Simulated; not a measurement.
**Na3PS4: relaxing cell and atoms**

The task, for Na3PS4: one run (relaxing cell and atoms).

Computed with an electronic-structure code (DFT r2SCAN, scalar-relativistic, plane waves, PAW, unless a step's input says otherwise).

**Measured values to compare with.**

“Room-Temperature All-solid-state Rechargeable Sodium-ion Batteries with a Cl-doped Na3PS4 Superionic Conductor”, 2016, pmc:5028709 quotes, for a bulk crystal of Na3PS4: lattice constant a 6.952 Å; lattice constant c 7.076 Å.

How close the calculation comes is told below.

**1. The starting structure**

The structure is tetragonal, space group P-42_1c (No. 114). The conventional cell has a = 6.959 Å, b = 6.959 Å, c = 7.083 Å, α = 90.00°, β = 90.00°, γ = 90.00°. Na (site symmetry 2) has 6 S at 2.81 to 3.06 Å as nearest neighbours. Na (site symmetry -4) has 4 S at 2.90 Å as nearest neighbours. P (site symmetry -4) is surrounded by 4 S at 2.05 Å. S (site symmetry 1) has 1 P at 2.05 Å and 4 Na at 2.81 to 3.06 Å as nearest neighbours.

Coordinates:

```xyz
16
Lattice="6.9587 0.0000 0.0000 0.0000 6.9587 0.0000 0.0000 0.0000 7.0832" Properties=species:S:1:pos:R:3 pbc="T T T"
Na    0.0000    3.4794    3.0323
Na    3.4794    0.0000    4.0509
Na    3.4794    0.0000    0.5093
Na    0.0000    3.4794    6.5739
Na    0.0000    0.0000    0.0000
Na    3.4794    3.4794    3.5416
P     0.0000    0.0000    3.5416
P     3.4794    3.4794    0.0000
S     2.1857    2.4040    1.1762
S     2.4040    4.7730    5.9070
S     4.7730    4.5547    1.1762
S     4.5547    2.1857    5.9070
S     5.6650    1.0753    2.3654
S     5.8834    5.6650    4.7178
S     1.2937    5.8834    2.3654
S     1.0753    1.2937    4.7178
```

The structure rests on an entry of the Crystallography Open Database; cell or positions may have been set otherwise for this series.

**2. Relaxing cell and atoms: Na3PS4, no spin**

File input.yaml:

```yaml
crystal:
  lattice:
    - [6.9587, 0.0, 0.0]
    - [0.0, 6.9587, 0.0]
    - [0.0, 0.0, 7.0832]
  atoms:
    - { symbol: Na, position: [0.0, 0.5, 0.4281] }
    - { symbol: Na, position: [0.5, 0.0, 0.5719] }
    - { symbol: Na, position: [0.5, 0.0, 0.0719] }
    - { symbol: Na, position: [0.0, 0.5, 0.9281] }
    - { symbol: Na, position: [0.0, 0.0, 0.0] }
    - { symbol: Na, position: [0.5, 0.5, 0.5] }
    - { symbol: P, position: [0.0, 0.0, 0.5] }
    - { symbol: P, position: [0.5, 0.5, 0.0] }
    - { symbol: S, position: [0.31409, 0.34547, 0.16605] }
    - { symbol: S, position: [0.34547, 0.68591, 0.83395] }
    - { symbol: S, position: [0.68591, 0.65453, 0.16605] }
    - { symbol: S, position: [0.65453, 0.31409, 0.83395] }
    - { symbol: S, position: [0.81409, 0.15453, 0.33395] }
    - { symbol: S, position: [0.84547, 0.81409, 0.66605] }
    - { symbol: S, position: [0.18591, 0.84547, 0.33395] }
    - { symbol: S, position: [0.15453, 0.18591, 0.66605] }
scf:
  occupations: { method: gaussian, width: 0.02 }
output:
  forces: true
  stress: true
  eigenvalues: true
  write_density: true
  write_potential: true
  elf: true
  volumetric_format: npy
kpoints:
  mp_grid: { grid: [4, 4, 4] }
hamiltonian:
  xc: r2scan
relax:
  f_tol: 0.01
  adjacent_minimum: "off"
  cell: { stress_tol: 0.05 }
```

Started as:

```sh
$ dft run input.yaml --threads 4 --pin off --max-ram 12288MiB --backend cpu --events-out ev --progress --plain --runs-dir out
```

Log:

```text
Warning: RAYON_NUM_THREADS=4 ignored (pool sized by the plan → 4); use --threads N
Engine: dft, aarch64-unknown-linux-gnu
Pseudopotentials: kind: paw
Pseudopotential: Na, paw, valence charge 9, recommended cutoff 500 eV (meta_gga), Na.paw
Pseudopotential: P, paw, valence charge 5, recommended cutoff 500 eV (meta_gga), P.paw
Pseudopotential: S, paw, valence charge 6, recommended cutoff 500 eV (meta_gga), S.paw
Functional definition: r2SCAN
  parameter k0 = 0.174
  parameter k1 = 0.065
  parameter a1 = 4.9479
  exchange = r2scan_x(k0 = k0, k1 = k1, a1 = a1)
  correlation = r2scan_c
Crystal: 16 atoms, lattice volume = 342.993 Å³
Basis set: ecut = 500 eV, 8697 PW (Γ), exchange–correlation on 216×216×216 points (64 copies of the dense FFT grid, shifted against one another)
Bands: 72, of which v1, the nominal top of the filled ones, is band 56 counted from 1 (55 counted from 0)
Symmetry: 8 space group operations
Space group: P-421c (ITA 114), of the structure as read, at distance tolerance 7.0e-5 Å
k-points: 18 of 64 (time reversal used)
Non-local potential: Na, projectors of the file, l = 0: 3, l = 1: 2, l = 2: 1
Non-local potential: P, projectors of the file, l = 0: 2, l = 1: 2, l = 2: 2
Non-local potential: S, projectors of the file, l = 0: 2, l = 1: 2, l = 2: 2
PAW form: soft (Blöchl's): semilocal exchange-correlation on the pseudo side does not see the compensation charge
PAW frozen core: Na, regenerated for the run's functional (the file was generated under x = pbe(κ = 0.804, μ = 0.2195149727645171), c = pbe(β = 0.06672455060314922))
PAW frozen core: P, regenerated for the run's functional (the file was generated under x = pbe(κ = 0.804, μ = 0.2195149727645171), c = pbe(β = 0.06672455060314922))
PAW frozen core: S, regenerated for the run's functional (the file was generated under x = pbe(κ = 0.804, μ = 0.2195149727645171), c = pbe(β = 0.06672455060314922))
PAW one-centre angular grid: Na, 302 points (default); XC on 339 of its mesh's 2595 points in the sphere
PAW one-centre angular grid: P, 302 points (default); XC on 160 Gauss nodes
PAW one-centre angular grid: S, 302 points (default); XC on 160 Gauss nodes
Initial density: superposition of atomic densities (neutral atoms: chi_scale 0, normalization atom), corrected by the library's trained network
Initial wavefunctions: pseudopotential atomic-orbital guess
Functional: x = r2scan, c = r2scan; τ floored in thin density (d = 2e-4 eV/Å³)
SCF iter   1: F=—  HF=-17713.323018 eV  |F-HF|=—  |Δ(HF+E_count)|=         —  Δρ=6.71e-3  dr2=1.10e-1  dr2_τ=1.36e-1  ethr=1.77e-3  ⟨swp⟩=8.1  Hψ=5719  notcnv=0  defer=26
preconditioner: auto → Resta (q_TF=auto, 2.264 Å⁻¹)  ε∞=3.2  [insulator: Δε(μ)=2.740 eV  Ē_g=10.911 eV  σ=0.020 eV  W_gap=1.00  n_scr=80 (ndim 8)  ℏωp=16.0 eV  f_vac=0.009  D(μ)=0.00/eV (n_scr^D=0)  ε∞_Penn≈3.2]
SCF iter   2: F=—  HF=-17713.423481 eV  |F-HF|=—  |Δ(HF+E_count)|=   1.00e-1  Δρ=2.76e-3  dr2=1.46e-2  dr2_τ=1.76e-3  ethr=9.86e-5  ⟨swp⟩=2.1  Hψ=2652  notcnv=0  defer=141
SCF iter   3: F=—  HF=-17713.419862 eV  |F-HF|=—  |Δ(HF+E_count)|=   3.62e-3  Δρ=9.22e-4  dr2=1.87e-3  dr2_τ=1.35e-4  ethr=1.31e-5  ⟨swp⟩=2.4  Hψ=2135  notcnv=0  defer=141
SCF iter   4: F=—  HF=-17713.420069 eV  |F-HF|=—  |Δ(HF+E_count)|=   2.06e-4  Δρ=1.74e-4  dr2=1.29e-4  dr2_τ=1.45e-5  ethr=1.67e-6  ⟨swp⟩=2.9  Hψ=2081  notcnv=0  defer=141
SCF iter   5: F=—  HF=-17713.420072 eV  |F-HF|=—  |Δ(HF+E_count)|=   3.95e-6  Δρ=3.58e-5  dr2=7.81e-6  dr2_τ=2.66e-7  ethr=1.15e-7  ⟨swp⟩=2.1  Hψ=1557  notcnv=0  defer=141
SCF iter   6: F=—  HF=-17713.420325 eV  |F-HF|=—  |Δ(HF+E_count)|=   2.52e-4  Δρ=9.95e-6  dr2=3.34e-7  dr2_τ=2.90e-8  ethr=6.97e-9  ⟨swp⟩=2.8  Hψ=2393  notcnv=0  defer=141
SCF iter   7: F=-17713.420325 eV  HF=-17713.420325 eV  |F-HF|=2.07e-9  |Δ(HF+E_count)|=   6.01e-8  Δρ=2.27e-6  dr2=1.86e-8  dr2_τ=1.34e-9  ethr=8.93e-11  ⟨swp⟩=17.6  Hψ=10118  notcnv=0
SCF 1 converged in 7 iterations: F = -17713.420325 eV  dr2 = 1.86e-8
relax step   1: F+E_penalty+E_count = -17713.42032462 eV  Δ(F+E_penalty+E_count) = +0.000e0 eV  max|allowed force component| = 1.122e-1 eV/Å  Δτ_max = 0.0000 Å  P = +0.056 GPa  Ω = 342.993 Å³  (7 SCF iters, dr2 threshold 1.00e-7 eV, accepted)
[... 12 lines left out ...]
relax step   2: F+E_penalty+E_count = -17713.43148072 eV  Δ(F+E_penalty+E_count) = -1.116e-2 eV  max|allowed force component| = 2.409e-2 eV/Å  Δτ_max = 0.0191 Å  P = -0.040 GPa  Ω = 340.539 Å³  energy of the carried Pulay correction = +2.707e-4 eV  (5 SCF iters, dr2 threshold 7.86e-7 eV, accepted)
[... 12 lines left out ...]
relax step   3: F+E_penalty+E_count = -17713.43568984 eV  Δ(F+E_penalty+E_count) = -4.209e-3 eV  max|allowed force component| = 1.919e-2 eV/Å  Δτ_max = 0.0276 Å  P = -0.044 GPa  Ω = 340.226 Å³  energy of the carried Pulay correction = +3.054e-4 eV  (7 SCF iters, dr2 threshold 3.63e-8 eV, accepted)
[... 12 lines left out ...]
relax step   4: F+E_penalty+E_count = -17713.43762633 eV  Δ(F+E_penalty+E_count) = -1.936e-3 eV  max|allowed force component| = 3.735e-3 eV/Å  Δτ_max = 0.0348 Å  P = +0.031 GPa  Ω = 340.487 Å³  energy of the carried Pulay correction = +2.765e-4 eV  (7 SCF iters, dr2 threshold 2.30e-8 eV, accepted)
[... 11 lines left out ...]
relax step   5: F+E_penalty+E_count = -17713.43776332 eV  Δ(F+E_penalty+E_count) = -1.370e-4 eV  max|allowed force component| = 3.408e-3 eV/Å  Δτ_max = 0.0118 Å  P = -0.011 GPa  Ω = 341.203 Å³  energy of the carried Pulay correction = +1.973e-4 eV  (7 SCF iters, dr2 threshold 8.91e-9 eV, accepted)
[... 9 lines left out ...]
relax step   6: F+E_penalty+E_count = -17713.43758098 eV  Δ(F+E_penalty+E_count) = +1.823e-4 eV  max|allowed force component| = 3.415e-3 eV/Å  Δτ_max = 0.0000 Å  P = -0.011 GPa  Ω = 341.203 Å³  stress off target by 2.18e-2 GPa  SCF on the basis re-selected at this cell (its energy is not comparable with the rows above)  (4 SCF iters)
basis re-selected at this cell: Δ(F+E_penalty+E_count) = +1.823e-4 eV, ΔP = -0.000 GPa vs the last step (what re-selecting the basis moved, of the pressure what is left beyond the Pulay correction that the steps carried, after the strain that the cell walked since its last selection, with what the two solves' SCF thresholds leave and, on support functions, any second-order correction that the steps lacked; it is no measure of the basis error at this ecutwfc). This SCF's stress stands 2.18e-2 GPa from its target on what of the cell is left free (relax.cell.stress_tol is 5.00e-2 GPa) and its largest allowed force component is 3.41e-3 eV/Å (relax.f_tol is 1.00e-2 eV/Å): within both
SCF converged after 4 iterations
Free energy (F): -17713.437581 eV
Harris-Foulkes:  -17713.437581 eV  (|F-HF|=7.53e-10)
Internal energy: -17713.437581 eV  (E = F + TS)
E sigma→0 (E₀):  -17713.437581 eV
Fermi energy:    5.021410 eV
--- Per-component energies (eV) ---
  E_band       = -1424.920886
  E_kinetic    = 1732.674269
  E_local      = -9093.155224  (includes V_loc(G=0)·N_el)
  E_nonlocal   = 984.234403
  E_hartree    = 3240.443804
  E_xc         = -1078.269242
  E_vxc        = -1229.454122  (∫ρ·V_xc dr)
  E_paw        = -7633.300966  (= ΣΔE_a)
  E_vpaw       = -373.170952  (= ΣTr[D̂ρ^β])
  E_aug_tail   = 0.000008  (compensation charges beyond the density's cutoff)
  E_vtau       = 73.063366  (kinetic-family band-sum trace: ∫τ·v_τ [+ j·A + Jᵃ·Aᵃ] dr)
  E_ewald      = -5864.847210
  E_core_change = -1.217422  (= ΣΔE_core)
  E_smearing   = -0.000000  (= −TS)
  E_closure    = -0.000000  (closes the sum)
  Σ components = -17713.437581   (vs F -17713.437581, Δ=0.00e0)
--- Forces (eV/Å), atoms counted from 1 ---
  atom   1  Na    -0.00000000    -0.00000000     0.00004818
  atom   2  Na    -0.00000000     0.00000000    -0.00004818
  atom   3  Na     0.00000000    -0.00000000    -0.00004818
  atom   4  Na     0.00000000     0.00000000     0.00004818
  atom   5  Na     0.00000000     0.00000000     0.00000000
  atom   6  Na     0.00000000     0.00000000    -0.00000000
  atom   7  P     -0.00000000    -0.00000000     0.00000000
  atom   8  P     -0.00000000    -0.00000000    -0.00000000
  atom   9  S      0.00138719    -0.00063246     0.00341498
  atom  10  S     -0.00063246    -0.00138719    -0.00341498
  atom  11  S     -0.00138719     0.00063246     0.00341498
  atom  12  S      0.00063246     0.00138719    -0.00341498
  atom  13  S      0.00138719     0.00063246    -0.00341498
  atom  14  S     -0.00063246     0.00138719     0.00341498
  atom  15  S     -0.00138719    -0.00063246    -0.00341498
  atom  16  S      0.00063246    -0.00138719     0.00341498
  max |Σ_I F_I| component: 4.77e-18 eV/Å
--- Stress (GPa, compression-positive) ---
       -0.021763       0.000000      -0.000000
        0.000000      -0.021763      -0.000000
       -0.000000      -0.000000       0.010852
  P = ⅓ Tr σ = -0.0109 GPa (-0.109 kbar)
--- Band table (eV; the first three rows and the last of 18) ---
  k-point 0: bands = ["-49.7237", "-49.7237", "-49.4666", "-49.4666", "-49.4655", "-49.4655", "-20.1527", "-20.1527", "-20.1523", "-20.1523", "-20.1045", "-20.1042", "-19.9140", "-19.9135", "-19.8966", "-19.8966", "-19.8938", "-19.8938", "-19.8835", "-19.8833", "-19.8598", "-19.8598", "-19.8587", "-19.8587", "-12.0156", "-11.8203", "-8.8924", "-8.8924", "-8.8788", "-8.6824", "-8.6824", "-8.6411", "-4.5201", "-3.8858", "-1.3776", "-1.3708", "-1.3708", "-0.6424", "-0.6424", "-0.6308", "0.4834", "0.5073", "1.5190", "1.5534", "1.5534", "2.0267", "2.0978", "2.1255", "2.1915", "2.1915", "2.7370", "2.7370", "2.7381", "3.6433", "3.6826", "3.6826", "6.3601", "7.3407", "8.4138", "8.4327", "8.4327", "8.6962", "8.9815", "8.9945", "8.9945", "9.7697", "9.9108", "10.0244", "10.1670", "10.8796", "10.8796", "11.1791"]
[... 3 lines left out ...]
--- Relaxed structure (5 steps of the walk, 5 accepted, 1 SCFs on fresh bases) ---
  F+E_penalty+E_count = -17713.43758098 eV   max|allowed force component| = 3.415e-3 eV/Å   (the final SCF, on the basis selected at the relaxed cell)
  cell:  # Å, volume = 341.2029 Å³
    - [6.9283943602425, -7.179672313027285e-35, 1.6487547643806675e-19]
    - [-7.179672313027285e-35, 6.9283943602425, 1.4359330848782467e-34]
    - [1.6782530856426033e-19, 9.25693959234795e-34, 7.108001302248728]
  atoms:
    - { symbol: Na, position: [3.7007532942117607e-19, 0.5, 0.4158282105063429] }
    - { symbol: Na, position: [0.5, -3.895131894195394e-20, 0.5841717894936568] }
    - { symbol: Na, position: [0.5, -3.8951318941954276e-20, 0.08417178949365707] }
    - { symbol: Na, position: [3.7007532942117636e-19, 0.5, 0.9158282105063431] }
    - { symbol: Na, position: [2.337079136517222e-20, -3.895131894195386e-20, 4.5920015211437207e-20] }
    - { symbol: Na, position: [0.5, 0.5, 0.5] }
    - { symbol: P, position: [2.3370791365172082e-20, -3.895131894195395e-20, 0.5] }
    - { symbol: P, position: [0.5, 0.5, 4.592001521143707e-20] }
    - { symbol: S, position: [0.30859196965221514, 0.3490312252917537, 0.16512172010373743] }
    - { symbol: S, position: [0.3490312252917537, 0.6914080303477851, 0.8348782798962623] }
    - { symbol: S, position: [0.6914080303477851, 0.6509687747082464, 0.16512172010373743] }
    - { symbol: S, position: [0.6509687747082464, 0.30859196965221514, 0.8348782798962623] }
    - { symbol: S, position: [0.808591969652215, 0.15096877470824638, 0.3348782798962626] }
    - { symbol: S, position: [0.8490312252917538, 0.808591969652215, 0.6651217201037376] }
    - { symbol: S, position: [0.19140803034778492, 0.8490312252917538, 0.3348782798962626] }
    - { symbol: S, position: [0.15096877470824638, 0.19140803034778492, 0.6651217201037376] }
```

It took 2.8 min on 4 threads of Arm Neoverse V1, shared host; peak memory 1.6 GiB.

Step by step:

```csv
step,energy from step 1 (eV/cell),largest force component (eV/Å),pressure (GPa),volume (Å³)
1,0.0000,0.1122,0.06,342.99
2,-0.0112,0.0241,-0.04,340.54
3,-0.0154,0.0192,-0.04,340.23
4,-0.0173,0.0037,0.03,340.49
5,-0.0174,0.0034,-0.01,341.20
6,-0.0173,0.0034,-0.01,341.20
```

Step 1 is the start. Step 6 repeats the geometry before it on a plane-wave basis chosen anew for that cell, so its energy need not be comparable with the rows above.

|  | before | after | change |
| --- | --- | --- | --- |
| a (Å) | 6.959 | 6.928 | -0.4 % |
| b (Å) | 6.959 | 6.928 | -0.4 % |
| c (Å) | 7.083 | 7.108 | +0.4 % |
| volume (Å³/atom) | 21.44 | 21.33 | -0.5 % |
| shortest distance (Å) | 2.053 | 2.057 | +0.2 % |
| space group (0.01 Å) | P-42_1c | P-42_1c | same |

The run keeps the 8 symmetry operations of the start, so it could not have lowered the symmetry.

Density in a lattice plane of the grid's cell (edges 6.93 and 7.11 Å, at 0.500 of the third edge), which holds Na and P.

Ten even steps from '0' (0.01 e/Å³) to '9' (18.98 e/Å³):
```
740000000000000000000004
951000000000000000000015
310000000000000000000001
000000000000000000000000
000000000000000000000000
000000000000000000000000
000000000000000000000000
000000000000000000000000
000000000003530000000000
100000000016961000000000
740000000003530000000004
951000000000000000000015
310000000000000000000001
000000000000000000000000
000000000000000000000000
000000000000000000000000
000000000000000000000000
000000000000000000000000
000000000000000000000000
100000000000000000000000
```
Columns run along the first of these edges and rows up along the second, over one cell in 24 and 20 even steps from the bottom left corner. Atoms in the plane (fractional): Na at (0.00, 0.42), Na at (0.00, 0.92), Na at (0.50, 0.50), P at (0.50, 0.00).

ELF in the same plane.

Values, 12 rows by 12 columns:
```
0.17 0.62 0.02 0.18 0.41 0.67 0.44 0.67 0.41 0.18 0.02 0.62
0.63 0.29 0.05 0.50 0.51 0.44 0.36 0.44 0.51 0.50 0.05 0.29
0.01 0.01 0.08 0.41 0.54 0.27 0.08 0.27 0.54 0.41 0.08 0.01
0.02 0.03 0.03 0.10 0.22 0.04 0.02 0.04 0.22 0.10 0.03 0.03
0.01 0.01 0.03 0.02 0.01 0.30 0.62 0.30 0.01 0.02 0.03 0.01
0.62 0.34 0.01 0.01 0.01 0.60 0.21 0.60 0.01 0.01 0.01 0.34
0.18 0.62 0.02 0.05 0.02 0.28 0.62 0.28 0.02 0.05 0.02 0.62
0.63 0.28 0.03 0.45 0.52 0.08 0.02 0.08 0.52 0.45 0.03 0.28
0.01 0.02 0.52 0.80 0.77 0.41 0.08 0.41 0.77 0.80 0.52 0.02
0.02 0.24 0.73 0.80 0.71 0.55 0.36 0.55 0.71 0.80 0.73 0.24
0.01 0.02 0.50 0.57 0.63 0.78 0.44 0.78 0.63 0.57 0.50 0.02
0.63 0.26 0.03 0.12 0.40 0.36 0.01 0.36 0.40 0.12 0.03 0.26
```
Columns run along the first of these edges and rows up along the second, over one cell in 12 and 12 even steps from the bottom left corner. Atoms in the plane (fractional): Na at (0.00, 0.42), Na at (0.00, 0.92), Na at (0.50, 0.50), P at (0.50, 0.00).

Both are smooth fields of the valence electrons: close to the nuclei they are not physical.

Outside the cores ELF peaks at 0.93 in the shell around S, 0.9 Å from S; 0.93 on the S–Na line, 1.0 Å from S; 0.89 on the P–S line, 0.8 Å from P.

**3. Results**

```
step  volume (Å³/atom)  pressure (GPa)  energy (eV)  gap on the mesh (eV)     time
   2             21.33             0.0   -17713.438                  2.68  2.8 min
```

```
            quantity                                                                      value
relaxed cell, step 2  a = 6.928 Å, b = 6.928 Å, c = 7.108 Å, α = 90.00°, β = 90.00°, γ = 90.00°
```

**Reading.** A measured lattice constant a of Na3PS4 is 6.952 Å (quoted in “Room-Temperature All-solid-state Rechargeable Sodium-ion Batteries with a Cl-doped Na3PS4 Superionic Conductor”, 2016, pmc:5028709); the calculated 6.928 Å misses it by -0.3 %. Against the measured lattice constant c of Na3PS4, 7.076 Å (quoted in “Room-Temperature All-solid-state Rechargeable Sodium-ion Batteries with a Cl-doped Na3PS4 Superionic Conductor”, 2016, pmc:5028709), the calculated 7.108 Å is off by +0.5 %. That is the cell relaxed with r2SCAN, without thermal expansion or zero-point motion.

These are semilocal Kohn-Sham gaps, which aren't the measured quantity. Such gaps usually fall short of the measured ones.
